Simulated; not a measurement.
**TeAs: convergence with smearing width**

Input of the first run (smearing width 0.3 eV); the others differ in this setting and in those tied to it:

input.yaml

```yaml
crystal:
  lattice:
    - [0.0, 2.967667, 2.967667]
    - [2.967667, 0.0, 2.967667]
    - [2.967667, 2.967667, 0.0]
  atoms:
    - { symbol: Te, position: [0.5, 0.5, 0.5] }
    - { symbol: As, position: [0.0, 0.0, 0.0] }
hamiltonian:
  xc: pbe
  pseudopotentials: { kind: paw_fr }
magnetization:
  noncollinear: true
  spin_orbit: true
kpoints:
  mp_grid: { grid: [7, 7, 7] }
scf:
  occupations: { method: methfessel_paxton, width: 0.3 }
output:
  forces: true
  stress: true
  eigenvalues: true
```

Potentials or basis: built-in PAW.

Run with:

```console
$ dft run input.yaml --threads 2 --pin off --max-ram 5632MiB --backend cpu --events-out ev --progress --plain --runs-dir out
```

The cell comes from a database or a generator and needn't be the stable form of this composition.

Hardware: 2 threads of AMD EPYC 9R45 96-Core Processor (Zen 5), on a shared host.

Problem. The values tried are 0.3 eV, 0.2 eV, 0.15 eV, 0.1 eV, 0.05 eV, 0.025 eV, 0.01 eV, 0.005 eV, loosest first. From which on does the pressure stay within 0.1 GPa of the tightest run that finished?

Solution. From 0.15 eV on.

```tsv
smearing width	energy less the tightest run, at zero smearing (meV/atom)	pressure (GPa)	SCF cycles	CPU time (s)	peak memory (GiB)
0.3 eV	1.19	0.25	8	2.8	0.55
0.2 eV	0.45	0.14	7	2.5	0.54
0.15 eV	0.20	0.07	7	2.5	0.55
0.1 eV	0.10	0.04	7	2.4	0.54
0.05 eV	0.03	0.03	7	2.6	0.54
0.025 eV	0.02	0.03	7	2.5	0.55
0.01 eV	0.00	0.02	7	2.3	0.54
0.005 eV	0.00	0.03	8	2.5	0.52
```

Against the tightest run, the energy stays within 1 meV/atom from 0.2 eV on. Narrower smearing needs a denser k mesh, so at a fixed mesh the narrowest width isn't the most accurate. The tightest run that finished is the yardstick and may itself not be fully converged.
